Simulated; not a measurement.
**TlS: a listed cell, distorted in several ways**

A set of self-consistent runs on TlS under moves of single atoms, further strains and shifts, other functionals, to map its energy surface near the listed cell.

Method: DFT PBEsol, scalar-relativistic, plane waves, PAW.

1 further run of the same task is left out (it didn't finish).

### 1 The structure to begin with

The structure is cubic, space group Pm-3m (No. 221). The conventional cell has a = 3.596 Å, b = 3.596 Å, c = 3.596 Å, α = 90.00°, β = 90.00°, γ = 90.00°. Tl (site symmetry m-3m) is surrounded by 8 S at 3.11 Å. S (site symmetry m-3m) is surrounded by 8 Tl at 3.11 Å.

Coordinates:

```
CELL_PARAMETERS angstrom
3.59564 0.00000 0.00000
0.00000 3.59564 0.00000
0.00000 0.00000 3.59564
ATOMIC_POSITIONS crystal
Tl 0.50000 0.50000 0.50000
S 0.00000 0.00000 0.00000
```

The structure comes from the Materials Project (structure only).

### 2 A single atom displaced

The change: atom 2 (S) moved by 0.09 Å.

Contents of input.yaml:

```yaml
crystal:
  lattice:
    - [3.595635, 0.0, 0.0]
    - [0.0, 3.595635, 0.0]
    - [0.0, 0.0, 3.595635]
  atoms:
    - { symbol: Tl, position: [0.5, 0.5, 0.5] }
    - { symbol: S, position: [-0.0244963685, 0.0029063017, -0.0042468159] }
basis:
  ecutwfc: 420
kpoints:
  mp_grid: { grid: [10, 10, 10] }
hamiltonian:
  xc: pbesol
scf:
  occupations: { method: gaussian, width: 0.1 }
output:
  forces: true
  stress: true
  eigenvalues: true
```

The run is started by

```bash
$ dft run input.yaml --threads 1 --pin off --max-ram 1331MiB --backend cpu --events-out ev --progress --plain --runs-dir out
```

Log:

```text
Warning: RAYON_NUM_THREADS=1 ignored (pool sized by the plan → 1); use --threads N
Engine: dft, x86_64-unknown-linux-gnu
Pseudopotentials: kind: paw
Pseudopotential: Tl, paw, valence charge 13, recommended cutoff 420 eV (normal), Tl.paw
Pseudopotential: S, paw, valence charge 6, recommended cutoff 420 eV (normal), S.paw
Functional definition: PBEsol
  exchange = pbesol_x
  correlation = pbesol_c
Crystal: 2 atoms, lattice volume = 46.486 Å³
Basis set: ecut = 420 eV, 925 PW (Γ), exchange–correlation on 50×50×50 points (8 copies of the dense FFT grid, shifted against one another)
Bands: 14, of which v1, the nominal top of the filled ones, is band 10 counted from 1 (9 counted from 0)
Symmetry: 1 space group operations
Space group: P1 (ITA 1), of the structure as read, at distance tolerance 3.6e-5 Å
k-points: 504 of 1000 (time reversal used)
Non-local potential: Tl, projectors of the file, l = 0: 2, l = 1: 2, l = 2: 2, l = 3: 1
Non-local potential: S, projectors of the file, l = 0: 2, l = 1: 2, l = 2: 2
PAW form: soft (Blöchl's): semilocal exchange-correlation on the pseudo side does not see the compensation charge
PAW frozen core: Tl, regenerated for the run's functional, and the local potential with it (the file was generated under x = pbe(κ = 0.804, μ = 0.2195149727645171), c = pbe(β = 0.06672455060314922))
PAW frozen core: S, regenerated for the run's functional, and the local potential with it (the file was generated under x = pbe(κ = 0.804, μ = 0.2195149727645171), c = pbe(β = 0.06672455060314922))
PAW one-centre angular grid: Tl, 590 points (default); XC on 64 Gauss nodes
PAW one-centre angular grid: S, 110 points (default); XC on 64 Gauss nodes
Initial density: superposition of atomic densities (neutral atoms: chi_scale 0, normalization atom), corrected by the library's trained network
Initial wavefunctions: pseudopotential atomic-orbital guess
Functional: x = pbesol(κ = 0.804, μ = 0.12345679012345678), c = pbesol(β = 0.046)
SCF iter   1: F=—  HF=-12180.570606 eV  |F-HF|=—  |Δ(HF+E_count)|=         —  Δρ=3.46e-3  dr2=7.31e-3  ethr=1.77e-3  ⟨swp⟩=5.3  Hψ=39897  notcnv=0
preconditioner: auto → none  [metal: Δε(μ)=0.000 eV  Ē_g=13.331 eV  σ=0.100 eV  W_gap=0.00  n_scr=6 (ndim 8)  ℏωp=23.7 eV  f_vac=0.000  D(μ)=2.14/eV (n_scr^D=18)  sad-step TF]
SCF iter   2: F=—  HF=-12180.567816 eV  |F-HF|=—  |Δ(HF+E_count)|=   2.79e-3  Δρ=2.40e-3  dr2=3.77e-3  ethr=3.85e-5  ⟨swp⟩=2.1  Hψ=14075  notcnv=0
SCF iter   3: F=—  HF=-12180.566952 eV  |F-HF|=—  |Δ(HF+E_count)|=   8.63e-4  Δρ=3.62e-4  dr2=5.37e-5  ethr=1.98e-5  ⟨swp⟩=2.1  Hψ=11738  notcnv=0
SCF iter   4: F=—  HF=-12180.566967 eV  |F-HF|=—  |Δ(HF+E_count)|=   1.43e-5  Δρ=1.27e-4  dr2=9.86e-6  ethr=2.83e-7  ⟨swp⟩=2.0  Hψ=11347  notcnv=0
SCF iter   5: F=—  HF=-12180.566965 eV  |F-HF|=—  |Δ(HF+E_count)|=   2.00e-6  Δρ=3.76e-5  dr2=8.62e-7  ethr=5.19e-8  ⟨swp⟩=2.0  Hψ=11198  notcnv=0
SCF iter   6: F=-12180.566965 eV  HF=-12180.566965 eV  |F-HF|=2.03e-8  |Δ(HF+E_count)|=   9.07e-9  Δρ=1.00e-5  dr2=6.07e-8  ethr=5.26e-10  ⟨swp⟩=5.6  Hψ=32702  notcnv=0
SCF 1 converged in 6 iterations: F = -12180.566965 eV  dr2 = 6.07e-8
SCF converged after 6 iterations
Free energy (F): -12180.566965 eV
Harris-Foulkes:  -12180.566965 eV  (|F-HF|=2.03e-8)
Internal energy: -12180.556597 eV  (E = F + TS)
E sigma→0 (E₀):  -12180.561781 eV
Entropy (-TS):   -0.010368 eV (-5.184 meV/atom)
Fermi energy:    8.097279 eV
--- Per-component energies (eV) ---
  E_band       = 8.622315
  E_kinetic    = 438.389620
  E_local      = -983.390597  (includes V_loc(G=0)·N_el)
  E_nonlocal   = 348.784743
  E_hartree    = 356.338835
  E_xc         = -323.059610
  E_vxc        = -227.198797  (∫ρ·V_xc dr)
  E_paw        = -10602.952049  (= ΣΔE_a)
  E_vpaw       = -280.643590  (= ΣTr[D̂ρ^β])
  E_aug_tail   = 0.000036  (compensation charges beyond the density's cutoff)
  E_ewald      = -1414.767788
  E_core_change = 0.100214  (= ΣΔE_core)
  E_smearing   = -0.010368  (= −TS)
  E_closure    = -0.000000  (closes the sum)
  Σ components = -12180.566965   (vs F -12180.566965, Δ=0.00e0)
--- Forces (eV/Å), atoms counted from 1 ---
  atom   1  Tl     0.02208317    -0.00228851     0.00335211
  atom   2  S     -0.02209014     0.00228968    -0.00335365
  max |Σ_I F_I| component: 6.97e-6 eV/Å
--- Stress (GPa, compression-positive) ---
       -3.330595      -0.015114       0.022076
       -0.015114      -3.341282      -0.002726
        0.022076      -0.002726      -3.341130
  P = ⅓ Tr σ = -3.3377 GPa (-33.377 kbar)
--- Band table (eV; the first three rows and the last of 504) ---
  k-point 0: bands = ["-4.6022", "-2.5844", "-2.5828", "-2.1664", "-2.1662", "-2.1651", "3.9526", "7.0058", "7.0063", "7.0259", "14.6620", "14.7367", "17.2126", "17.2145"]
  k-point 1: bands = ["-4.5286", "-2.5807", "-2.5553", "-2.1815", "-2.1809", "-2.1645", "3.6526", "7.0889", "7.0989", "7.1709", "14.6953", "14.7500", "16.8528", "16.8953"]
  k-point 2: bands = ["-4.3214", "-2.5722", "-2.4840", "-2.2216", "-2.2205", "-2.1605", "2.9498", "7.3186", "7.3242", "7.5608", "13.9518", "14.8325", "16.0196", "16.1110"]
  k-point 503: bands = ["-2.7386", "-2.5406", "-2.5405", "-2.4113", "-2.0184", "-2.0171", "5.9440", "6.2703", "6.2716", "6.2981", "9.3795", "9.4066", "9.4104", "23.2934"]
```

Run time: 51 s. Hardware: 1 thread of an x86-64 CPU, shared host; peak memory 0.64 GiB.

### 3 Variant: mp_grid.grid [8, 8, 8]

Edit input.yaml of step 2 so:

```diff
@@ -11,3 +11,3 @@
 kpoints:
-  mp_grid: { grid: [10, 10, 10] }
+  mp_grid: { grid: [8, 8, 8] }
 hamiltonian:
@@ -18,3 +18,3 @@
   forces: true
+  eigenvalues: true
   stress: true
-  eigenvalues: true
```

The run is started by

```bash
$ dft run input.yaml --threads 1 --pin off --max-ram 1331MiB --backend cpu --events-out ev --progress --plain --runs-dir out
```

Log:

```text
Warning: RAYON_NUM_THREADS=1 ignored (pool sized by the plan → 1); use --threads N
[... 7 set-up lines as earlier in the session ...]
Crystal: 2 atoms, lattice volume = 46.486 Å³
Basis set: ecut = 420 eV, 925 PW (Γ), exchange–correlation on 50×50×50 points (8 copies of the dense FFT grid, shifted against one another)
Bands: 14, of which v1, the nominal top of the filled ones, is band 10 counted from 1 (9 counted from 0)
[... 2 set-up lines as earlier in the session ...]
k-points: 260 of 512 (time reversal used)
[... 10 set-up lines as earlier in the session ...]
SCF iter   1: F=—  HF=-12180.562335 eV  |F-HF|=—  |Δ(HF+E_count)|=         —  Δρ=4.03e-3  dr2=1.18e-2  ethr=1.77e-3  ⟨swp⟩=5.3  Hψ=20574  notcnv=0
preconditioner: auto → none  [metal: Δε(μ)=0.000 eV  Ē_g=13.325 eV  σ=0.100 eV  W_gap=0.00  n_scr=6 (ndim 8)  ℏωp=23.7 eV  f_vac=0.000  D(μ)=3.23/eV (n_scr^D=32)  sad-step TF]
SCF iter   2: F=—  HF=-12180.559300 eV  |F-HF|=—  |Δ(HF+E_count)|=   3.03e-3  Δρ=2.89e-3  dr2=6.65e-3  ethr=6.20e-5  ⟨swp⟩=1.1  Hψ=5845  notcnv=0
SCF iter   3: F=—  HF=-12180.557775 eV  |F-HF|=—  |Δ(HF+E_count)|=   1.52e-3  Δρ=5.45e-4  dr2=1.09e-4  ethr=3.50e-5  ⟨swp⟩=2.1  Hψ=4617  notcnv=0
SCF iter   4: F=—  HF=-12180.557749 eV  |F-HF|=—  |Δ(HF+E_count)|=   2.58e-5  Δρ=1.43e-4  dr2=1.01e-5  ethr=5.76e-7  ⟨swp⟩=2.0  Hψ=5880  notcnv=0
SCF iter   5: F=—  HF=-12180.557772 eV  |F-HF|=—  |Δ(HF+E_count)|=   2.24e-5  Δρ=4.71e-5  dr2=1.57e-6  ethr=5.34e-8  ⟨swp⟩=2.0  Hψ=5835  notcnv=0
SCF iter   6: F=-12180.557771 eV  HF=-12180.557772 eV  |F-HF|=2.57e-8  |Δ(HF+E_count)|=   2.53e-7  Δρ=1.03e-5  dr2=5.95e-8  ethr=5.26e-10  ⟨swp⟩=4.0  Hψ=16523  notcnv=0
SCF 1 converged in 6 iterations: F = -12180.557771 eV  dr2 = 5.95e-8
SCF converged after 6 iterations
Free energy (F): -12180.557771 eV
Harris-Foulkes:  -12180.557772 eV  (|F-HF|=2.57e-8)
Internal energy: -12180.542284 eV  (E = F + TS)
E sigma→0 (E₀):  -12180.550028 eV
Entropy (-TS):   -0.015488 eV (-7.744 meV/atom)
Fermi energy:    8.049633 eV
--- Per-component energies (eV) ---
  E_band       = 8.782441
  E_kinetic    = 438.334112
  E_local      = -983.475771  (includes V_loc(G=0)·N_el)
  E_nonlocal   = 348.793092
  E_hartree    = 356.409767
  E_xc         = -323.141717
  E_vxc        = -227.291984  (∫ρ·V_xc dr)
  E_paw        = -10602.794228  (= ΣΔE_a)
  E_vpaw       = -280.402182  (= ΣTr[D̂ρ^β])
  E_aug_tail   = 0.000036  (compensation charges beyond the density's cutoff)
  E_ewald      = -1414.767788
  E_core_change = 0.100214  (= ΣΔE_core)
  E_smearing   = -0.015488  (= −TS)
  E_closure    = -0.000000  (closes the sum)
  Σ components = -12180.557771   (vs F -12180.557771, Δ=0.00e0)
--- Forces (eV/Å), atoms counted from 1 ---
  atom   1  Tl     0.01339053    -0.00123617     0.00181533
  atom   2  S     -0.01336242     0.00123327    -0.00181057
  max |Σ_I F_I| component: 2.81e-5 eV/Å
--- Stress (GPa, compression-positive) ---
       -3.083644      -0.017624       0.025714
       -0.017624      -3.058744      -0.003172
        0.025714      -0.003172      -3.059175
  P = ⅓ Tr σ = -3.0672 GPa (-30.672 kbar)
--- Band table (eV; the first three rows and the last of 260) ---
  k-point 0: bands = ["-4.6167", "-2.5610", "-2.5594", "-2.1427", "-2.1425", "-2.1415", "3.9567", "6.9911", "6.9916", "7.0110", "14.6581", "14.7327", "17.2159", "17.2178"]
  k-point 1: bands = ["-4.5031", "-2.5556", "-2.5171", "-2.1661", "-2.1657", "-2.1400", "3.5037", "7.1193", "7.1285", "7.2387", "14.6302", "14.7454", "16.6751", "16.7375"]
  k-point 2: bands = ["-4.1965", "-2.5435", "-2.4188", "-2.2230", "-2.2207", "-2.1344", "2.5526", "7.4543", "7.4575", "7.8128", "13.2747", "14.8876", "15.5559", "15.6771"]
  k-point 259: bands = ["-2.7452", "-2.5187", "-2.5186", "-2.4050", "-1.9940", "-1.9927", "5.9590", "6.2567", "6.2581", "6.2841", "9.3851", "9.4120", "9.4157", "23.2853"]
```

It took 26 s on 1 thread of an x86-64 CPU, shared host; peak memory 0.48 GiB.

```
    run     ending  energy change  pressure (GPa)  gap (eV)  force (eV/Å)  cycles  time
 step 2  converged              0            -3.3      0.00          0.02       6  51 s
variant  converged  +4.6 meV/atom            -3.1      0.00          0.01       6  26 s
```

Changing the k-point mesh moves the energy by +4.6 meV/atom. Sampling errors of the energy have no fixed sign. Cost: 26 s against 51 s. These settings are too coarse to quote as the system's properties.

### 4 A change within a subgroup

Against the listed cell: strain xx, yy, zz, yz, xz, xy = +1.4, +1.4, +1.4, -1.0, +1.0, -1.0 %.

Contents of input.yaml:

```yaml
crystal:
  lattice:
    - [3.6476997948, -0.03595635, 0.03595635]
    - [-0.03595635, 3.6476997948, -0.03595635]
    - [0.03595635, -0.03595635, 3.6476997948]
  atoms:
    - { symbol: Tl, position: [0.5, 0.5, 0.5] }
    - { symbol: S, position: [0.0, 0.0, 0.0] }
basis:
  ecutwfc: 420
kpoints:
  mp_grid: { grid: [12, 12, 12] }
hamiltonian:
  xc: pbesol
scf:
  occupations: { method: gaussian, width: 0.1 }
output:
  forces: true
  stress: true
  eigenvalues: true
  populations: true
```

The run is started by

```bash
$ dft run input.yaml --threads 1 --pin off --max-ram 1331MiB --backend cpu --events-out ev --progress --plain --runs-dir out
```

Log:

```text
Warning: RAYON_NUM_THREADS=1 ignored (pool sized by the plan → 1); use --threads N
[... 7 set-up lines as earlier in the session ...]
Crystal: 2 atoms, lattice volume = 48.521 Å³
Basis set: ecut = 420 eV, 949 PW (Γ), exchange–correlation on 50×50×50 points (8 copies of the dense FFT grid, shifted against one another)
Bands: 14, of which v1, the nominal top of the filled ones, is band 10 counted from 1 (9 counted from 0)
Symmetry: 12 space group operations
Space group: R-3m (ITA 166), of the structure as read, at distance tolerance 3.6e-5 Å
k-points: 189 of 1728
[... 10 set-up lines as earlier in the session ...]
SCF iter   1: F=—  HF=-12180.529230 eV  |F-HF|=—  |Δ(HF+E_count)|=         —  Δρ=3.84e-3  dr2=1.05e-2  ethr=1.77e-3  ⟨swp⟩=5.3  Hψ=14760  notcnv=0
preconditioner: auto → none  [metal: Δε(μ)=0.007 eV  Ē_g=13.148 eV  σ=0.100 eV  W_gap=0.04  n_scr=6 (ndim 8)  ℏωp=23.2 eV  f_vac=0.000  D(μ)=1.49/eV (n_scr^D=6)  sad-step TF]
SCF iter   2: F=—  HF=-12180.526061 eV  |F-HF|=—  |Δ(HF+E_count)|=   3.17e-3  Δρ=2.68e-3  dr2=5.46e-3  ethr=5.52e-5  ⟨swp⟩=1.3  Hψ=4499  notcnv=0
SCF iter   3: F=—  HF=-12180.524758 eV  |F-HF|=—  |Δ(HF+E_count)|=   1.30e-3  Δρ=5.24e-4  dr2=9.65e-5  ethr=2.87e-5  ⟨swp⟩=2.1  Hψ=4236  notcnv=0
SCF iter   4: F=—  HF=-12180.524814 eV  |F-HF|=—  |Δ(HF+E_count)|=   5.57e-5  Δρ=1.16e-4  dr2=4.91e-6  ethr=5.08e-7  ⟨swp⟩=2.2  Hψ=4313  notcnv=0
SCF iter   5: F=—  HF=-12180.524813 eV  |F-HF|=—  |Δ(HF+E_count)|=   3.67e-7  Δρ=2.69e-5  dr2=4.91e-7  ethr=2.59e-8  ⟨swp⟩=2.0  Hψ=4243  notcnv=0
SCF iter   6: F=-12180.524813 eV  HF=-12180.524813 eV  |F-HF|=1.50e-8  |Δ(HF+E_count)|=   7.76e-8  Δρ=7.10e-6  dr2=3.25e-8  ethr=5.26e-10  ⟨swp⟩=5.5  Hψ=12007  notcnv=0
SCF 1 converged in 6 iterations: F = -12180.524813 eV  dr2 = 3.25e-8
SCF converged after 6 iterations
Free energy (F): -12180.524813 eV
Harris-Foulkes:  -12180.524813 eV  (|F-HF|=1.50e-8)
Internal energy: -12180.517386 eV  (E = F + TS)
E sigma→0 (E₀):  -12180.521100 eV
Entropy (-TS):   -0.007427 eV (-3.714 meV/atom)
Fermi energy:    7.433004 eV
--- Per-component energies (eV) ---
  E_band       = -1.293378
  E_kinetic    = 437.207266
  E_local      = -1012.106061  (includes V_loc(G=0)·N_el)
  E_nonlocal   = 348.728962
  E_hartree    = 365.815559
  E_xc         = -322.645900
  E_vxc        = -226.616534  (∫ρ·V_xc dr)
  E_paw        = -10602.613931  (= ΣΔE_a)
  E_vpaw       = -280.142514  (= ΣTr[D̂ρ^β])
  E_aug_tail   = 0.000036  (compensation charges beyond the density's cutoff)
  E_ewald      = -1395.003530
  E_core_change = 0.100214  (= ΣΔE_core)
  E_smearing   = -0.007427  (= −TS)
  E_closure    = 0.000000  (closes the sum)
  Σ components = -12180.524813   (vs F -12180.524813, Δ=0.00e0)
--- Forces (eV/Å), atoms counted from 1 ---
  atom   1  Tl     0.00000000    -0.00000000     0.00000000
  atom   2  S     -0.00000000     0.00000000    -0.00000000
  max |Σ_I F_I| component: 7.26e-29 eV/Å
--- Stress (GPa, compression-positive) ---
       -4.848093      -0.048166       0.048166
       -0.048166      -4.848093      -0.048166
        0.048166      -0.048166      -4.848093
  P = ⅓ Tr σ = -4.8481 GPa (-48.481 kbar)
--- Band table (eV; the first three rows and the last of 189) ---
  k-point 0: bands = ["-4.9565", "-3.0891", "-3.0891", "-2.7201", "-2.7201", "-2.7158", "3.2716", "6.4150", "6.4150", "6.6068", "14.1705", "14.1705", "16.0586", "16.3922"]
  k-point 1: bands = ["-4.9095", "-3.0872", "-3.0714", "-2.7299", "-2.7269", "-2.7173", "3.0908", "6.4705", "6.5044", "6.6573", "14.1303", "14.2033", "15.9013", "16.1415"]
  k-point 2: bands = ["-4.7749", "-3.0821", "-3.0237", "-2.7564", "-2.7514", "-2.7152", "2.6287", "6.6275", "6.7238", "6.8254", "13.5624", "14.2968", "15.4756", "15.5257"]
  k-point 188: bands = ["-3.1862", "-3.0438", "-3.0438", "-3.0384", "-2.5892", "-2.5892", "5.1361", "5.7943", "5.7943", "5.8295", "8.7817", "8.9651", "8.9651", "22.0222"]
--- Löwdin populations: 2 sites ---
  site symbol       q [e]
     0     Tl     12.7963
     1      S      6.1554
  spilling = 0.002542 (of n_electrons = 19.000000)
```

Wall time 16 s (1 thread of an x86-64 CPU, shared host); peak memory 0.4 GiB.

Per atom:

```
atom  Löwdin electrons
 Tl1             12.80
  S2              6.16
```

### 5 Changed: mp_grid.grid [10, 10, 10], xc lda, ecutwfc left out

Edit input.yaml of step 4 so:

```diff
@@ -8,8 +8,6 @@
     - { symbol: S, position: [0.0, 0.0, 0.0] }
-basis:
-  ecutwfc: 420
 kpoints:
-  mp_grid: { grid: [12, 12, 12] }
+  mp_grid: { grid: [10, 10, 10] }
 hamiltonian:
-  xc: pbesol
+  xc: lda
 scf:
@@ -18,4 +16,3 @@
   forces: true
+  eigenvalues: true
   stress: true
-  eigenvalues: true
-  populations: true
```

The run is started by

```bash
$ dft run input.yaml --threads 1 --pin off --max-ram 1331MiB --backend cpu --events-out ev --progress --plain --runs-dir out
```

Log:

```text
Warning: RAYON_NUM_THREADS=1 ignored (pool sized by the plan → 1); use --threads N
[... 4 set-up lines as earlier in the session ...]
Functional definition: SPW92
  exchange = slater_x
  correlation = pw_c
Crystal: 2 atoms, lattice volume = 48.521 Å³
Basis set: ecut = 420 eV, 949 PW (Γ)
Bands: 14, of which v1, the nominal top of the filled ones, is band 10 counted from 1 (9 counted from 0)
[... 2 set-up lines as earlier in the session ...]
k-points: 116 of 1000
[... 9 set-up lines as earlier in the session ...]
Functional: x = slater, c = lda
SCF iter   1: F=—  HF=-12016.014007 eV  |F-HF|=—  |Δ(HF+E_count)|=         —  Δρ=5.55e-3  dr2=1.74e-2  ethr=1.77e-3  ⟨swp⟩=5.4  Hψ=9090  notcnv=0
preconditioner: auto → none  [metal: Δε(μ)=0.013 eV  Ē_g=13.087 eV  σ=0.100 eV  W_gap=0.07  n_scr=6 (ndim 8)  ℏωp=23.2 eV  f_vac=0.000  D(μ)=2.27/eV (n_scr^D=18)  sad-step TF]
SCF iter   2: F=—  HF=-12016.009398 eV  |F-HF|=—  |Δ(HF+E_count)|=   4.61e-3  Δρ=3.50e-3  dr2=9.19e-3  ethr=9.17e-5  ⟨swp⟩=1.2  Hψ=2747  notcnv=0
SCF iter   3: F=—  HF=-12016.006879 eV  |F-HF|=—  |Δ(HF+E_count)|=   2.52e-3  Δρ=6.18e-4  dr2=1.35e-4  ethr=4.84e-5  ⟨swp⟩=2.1  Hψ=2239  notcnv=0
SCF iter   4: F=—  HF=-12016.006831 eV  |F-HF|=—  |Δ(HF+E_count)|=   4.77e-5  Δρ=8.52e-5  dr2=1.91e-6  ethr=7.11e-7  ⟨swp⟩=2.1  Hψ=2382  notcnv=0
SCF iter   5: F=—  HF=-12016.006833 eV  |F-HF|=—  |Δ(HF+E_count)|=   1.76e-6  Δρ=1.45e-5  dr2=1.24e-7  ethr=1.00e-8  ⟨swp⟩=2.1  Hψ=2695  notcnv=0
SCF iter   6: F=-12016.006833 eV  HF=-12016.006833 eV  |F-HF|=1.19e-9  |Δ(HF+E_count)|=   4.41e-8  Δρ=5.12e-6  dr2=8.10e-9  ethr=5.26e-10  ⟨swp⟩=5.5  Hψ=7087  notcnv=0
SCF 1 converged in 6 iterations: F = -12016.006833 eV  dr2 = 8.10e-9
SCF converged after 6 iterations
Free energy (F): -12016.006833 eV
Harris-Foulkes:  -12016.006833 eV  (|F-HF|=1.19e-9)
Internal energy: -12015.995300 eV  (E = F + TS)
E sigma→0 (E₀):  -12016.001067 eV
Entropy (-TS):   -0.011533 eV (-5.766 meV/atom)
Fermi energy:    7.277754 eV
--- Per-component energies (eV) ---
  E_band       = -4.398443
  E_kinetic    = 437.392295
  E_local      = -1015.175728  (includes V_loc(G=0)·N_el)
  E_nonlocal   = 351.679685
  E_hartree    = 365.607050
  E_xc         = -322.815001
  E_vxc        = -227.772511  (∫ρ·V_xc dr)
  E_paw        = -10437.691741  (= ΣΔE_a)
  E_vpaw       = -281.737029  (= ΣTr[D̂ρ^β])
  E_aug_tail   = 0.000034  (compensation charges beyond the density's cutoff)
  E_ewald      = -1395.003530
  E_core_change = 0.011637  (= ΣΔE_core)
  E_smearing   = -0.011533  (= −TS)
  E_closure    = -0.000000  (closes the sum)
  Σ components = -12016.006833   (vs F -12016.006833, Δ=0.00e0)
--- Forces (eV/Å), atoms counted from 1 ---
  atom   1  Tl     0.00000000    -0.00000000    -0.00000000
  atom   2  S     -0.00000000     0.00000000    -0.00000000
  max |Σ_I F_I| component: 3.05e-29 eV/Å
--- Stress (GPa, compression-positive) ---
       -6.417181      -0.209924       0.209924
       -0.209924      -6.417181      -0.209924
        0.209924      -0.209924      -6.417181
  P = ⅓ Tr σ = -6.4172 GPa (-64.172 kbar)
--- Band table (eV; the first three rows and the last of 116) ---
  k-point 0: bands = ["-5.1019", "-3.2422", "-3.2422", "-2.8727", "-2.8727", "-2.8672", "3.0112", "6.2476", "6.2476", "6.4432", "14.0337", "14.0337", "15.7833", "16.1140"]
  k-point 1: bands = ["-5.0340", "-3.2394", "-3.2168", "-2.8867", "-2.8827", "-2.8690", "2.7638", "6.3273", "6.3690", "6.5132", "13.9063", "14.0802", "15.5848", "15.7721"]
  k-point 2: bands = ["-4.8434", "-3.2323", "-3.1516", "-2.9231", "-2.9164", "-2.8660", "2.1629", "6.5473", "6.6517", "6.7564", "12.9388", "14.2079", "14.9748", "14.9854"]
  k-point 115: bands = ["-3.3202", "-3.1984", "-3.1984", "-3.1921", "-2.7373", "-2.7373", "4.8538", "5.6462", "5.6462", "5.6630", "8.5659", "8.7487", "8.7487", "21.8230"]
```

It took 7.7 s on 1 thread of an x86-64 CPU, shared host; peak memory 0.36 GiB.

```
    run     ending   energy change  pressure (GPa)  gap (eV)  force (eV/Å)  cycles   time
 step 4  converged               -            -4.8      0.00          0.00       6   16 s
variant  converged  not comparable            -6.4      0.00          0.00       6  7.7 s
```

After a change of functional the difference of the totals has no physical meaning; the pressure goes from -4.8 to -6.4 GPa. The k-point mesh changed too. Cost: 7.7 s against 16 s.

(Part 1 of 2 ends here.)
